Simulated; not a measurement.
# In6As6H4Cl: the cost of one run

Program: an electronic-structure code. Level of theory: DFT PBE+D3(BJ), scalar-relativistic, plane waves, PAW. These are calculated values, not measurements.

The COD entry's cell or inner coordinates are ideal or old and differ from later refinements, so a difference from it is no clean test against experiment.

2 further runs of the same task are left out: 2 set aside as unsound or not needed.

**1. The system as given**

It takes space group Pm (No. 6, monoclinic). The conventional cell has a = 6.112 Å, b = 4.322 Å, c = 21.751 Å, α = 90.00°, β = 90.00°, γ = 90.00°. In (site symmetry m) has 1 H at 1.75 Å and 3 As at 2.63 to 2.65 Å in its first shell of neighbours. In (site symmetry m) is surrounded by 4 As at 2.66 to 2.69 Å. Around As (site symmetry m) lie 4 In at 2.61 to 2.66 Å. In (site symmetry m) has 3 As at 2.61 to 2.63 Å in its first shell of neighbours. As (site symmetry m) is surrounded by 3 In at 2.63 to 2.68 Å. H (site symmetry m) is surrounded by 1 In at 1.75 Å. H (site symmetry m) has 1 As at 1.52 Å in its first shell of neighbours.

As a file:

```cif
data_structure
_symmetry_space_group_name_H-M 'P 1'
_symmetry_Int_Tables_number 1
_cell_length_a 8.6439
_cell_length_b 6.1121
_cell_length_c 21.7508
_cell_angle_alpha 90.000
_cell_angle_beta 90.000
_cell_angle_gamma 90.000
_cell_volume 1149.15
loop_
_atom_site_label
_atom_site_type_symbol
_atom_site_fract_x
_atom_site_fract_y
_atom_site_fract_z
_atom_site_occupancy
In1 In 0.25000 0.50000 0.43350 1
In2 In 0.75000 0.50000 0.43350 1
As1 As 0.50000 0.25000 0.43350 1
As2 As 0.00000 0.25000 0.43350 1
In3 In 0.50000 0.99122 0.53353 1
In4 In 0.00000 0.99122 0.53353 1
As3 As 0.75000 0.73771 0.53442 1
As4 As 0.25000 0.73771 0.53442 1
In5 In 0.75000 0.40903 0.61099 1
In6 In 0.25000 0.40903 0.61099 1
As5 As 0.00000 0.19267 0.64275 1
As6 As 0.50000 0.19267 0.64275 1
H1 H 0.25000 0.67025 0.36892 1
H2 H 0.75000 0.67025 0.36892 1
H3 H 0.50000 0.10391 0.37702 1
H4 H 0.00000 0.10391 0.37702 1
```

Miller indices refer to the conventional cell of the relaxed bulk, F-43m (No. 216): a = 6.112 Å, b = 6.112 Å, c = 6.112 Å, α = 90.00°, β = 90.00°, γ = 90.00°.

It is a (110) slab, 4.3 Å thick as cut, with 16 Å of vacuum, in a 2×1 surface cell; its outer planes are InAs (top) and InAs (bottom). An earlier relaxation, lower half held, gave -62789.3704 eV, gap on the mesh 1.21 eV, ionisation potential 4.90 eV (top face), 5.12 eV (bottom face), electron affinity 3.69 eV (top face), 3.91 eV (bottom face), dipole along +c 0.064 e·Å per cell.

**2. Cl, anchor, over a top (As) site**

File input.yaml:

```yaml
crystal:
  lattice:
    - [8.643858191, 0.0, 0.0]
    - [0.0, 6.1121307425, 0.0]
    - [0.0, 0.0, 23.7507981121]
  atoms:
    - { symbol: In, position: [0.25, 0.5, 0.3969916704] }
    - { symbol: In, position: [0.75, 0.5, 0.3969916704] }
    - { symbol: As, position: [0.5, 0.25, 0.3969916704] }
    - { symbol: As, position: [0.0, 0.25, 0.3969916704] }
    - { symbol: In, position: [0.5, -0.0087815571, 0.4886045945] }
    - { symbol: In, position: [0.0, -0.0087815571, 0.4886045945] }
    - { symbol: As, position: [0.75, 0.7377123405, 0.4894203008] }
    - { symbol: As, position: [0.25, 0.7377123405, 0.4894203008] }
    - { symbol: In, position: [0.75, 0.4090338791, 0.5595428789] }
    - { symbol: In, position: [0.25, 0.4090338791, 0.5595428789] }
    - { symbol: As, position: [0.0, 0.19267288, 0.5886257926] }
    - { symbol: As, position: [0.5, 0.19267288, 0.5886257926] }
    - { symbol: H, position: [0.25, 0.6702469101, 0.3378559734] }
    - { symbol: H, position: [0.75, 0.6702469101, 0.3378559734] }
    - { symbol: H, position: [0.5, 0.1039074364, 0.3452741147] }
    - { symbol: H, position: [0.0, 0.1039074364, 0.3452741147] }
    - { symbol: Cl, position: [0.0, 0.19267288, 0.6863067206], spin: 1.0 }
basis:
  ecutwfc: 420
kpoints:
  mp_grid: { grid: [2, 3, 1] }
hamiltonian:
  xc: pbe
  dispersion: d3bj
scf:
  occupations: { method: gaussian, width: 0.1 }
output:
  forces: true
  eigenvalues: true
  populations: true
  write_density: true
  write_potential: true
  elf: true
  volumetric_format: npy
magnetization:
  spin_polarized: true
relax:
  adjacent_minimum: "off"
  f_tol: 0.04
  max_steps: 100
  constraints: [{ sites: [0, 1, 2, 3] }]
efield:
  axis: 3
  dipole_correction: true
  ramp_width: 0.04
```

Command:

```
$ dft run input.yaml --threads 8 --pin off --max-ram 20480MiB --backend cpu --events-out ev --progress --plain --runs-dir out
```

**Question.** How long does this run take on 8 threads of Arm Neoverse V2, shared host, and how much memory does it need?

About 11 min, with a peak of 4.1 GiB.
